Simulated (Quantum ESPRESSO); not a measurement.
# TlI under changes of volume

One of the cells (36.991 Å³/atom); the others are scaled copies at fixed shape and fractional positions:

```
Tl I
1.0
     4.19800    0.00000    0.00000
     0.00000    4.19800    0.00000
     0.00000    0.00000    4.19800
Tl I
1 1
Direct
  0.00000 0.00000 0.00000
  0.50000 0.50000 0.50000
```

| Quantity | Value |
| --- | --- |
| Program | Quantum ESPRESSO 7.5 |
| Functional | r2SCAN |
| Potentials or basis | SG15 PBE 1.2 |
| Cutoff | 1020 eV |
| Density cutoff | 4082 eV |
| k mesh | 4 × 4 × 4 |
| Occupations | fermi-dirac, width 0.05 eV |
| Spin | no spin polarisation |

| volume (Å³/atom) | energy over the lowest point (meV/atom) | pressure (GPa) | gap on the mesh (eV) |
| --- | --- | --- | --- |
| 34.772 | 11.67 | 1.7 | 2.01 |
| 35.511 | 5.19 | 1.1 | 2.11 |
| 36.251 | 1.40 | 0.5 | 2.20 |
| 36.991 | 0.00 | 0.1 | 2.27 |
| 37.731 | 0.69 | -0.4 | 2.30 |
| 38.471 | 3.22 | -0.7 | 2.33 |
| 39.211 | ? | ? | ? |

Q: What does the run at 39.211 Å³/atom give?

A: Energy over the lowest point 7.36 meV/atom; pressure -1.1 GPa; gap on the mesh 2.35 eV.

Worked out: A Birch-Murnaghan fit of order 3 (a polynomial in V^(-2/3)) to the other rows has its minimum at 37.10 Å³/atom with B0 = V·E''(V) = 22 GPa and B' = 5.5. It gives 7.37 meV/atom at 39.211 Å³/atom, against the run's 7.36, and -dE/dV = -1.1 GPa, against -1.1. A parabola through the other rows of the gap, of slope -0.19 eV per unit of ln V there, extrapolates to 2.33 eV, against the run's 2.35.

Energies are extrapolated to zero smearing.

Caveats: the potentials were made for another functional, which shifts forces and pressure; spin-orbit coupling is left out, which as a rule narrows the gap of such compounds by several tenths of an eV.

A mesh can miss the band edges.

Time and hardware: 7 timed runs behind this (r2SCAN single point; inputs of 2 atoms) took 68 to 78 s of wall time each (median 74 s), on 2 MPI ranks of Intel Xeon Platinum 8488C (Sapphire Rapids). Launch command: `OMP_NUM_THREADS=1 mpirun -n 2 pw.x -nk 2 -in pw.in > pw.out`. The hosts were shared with other jobs.
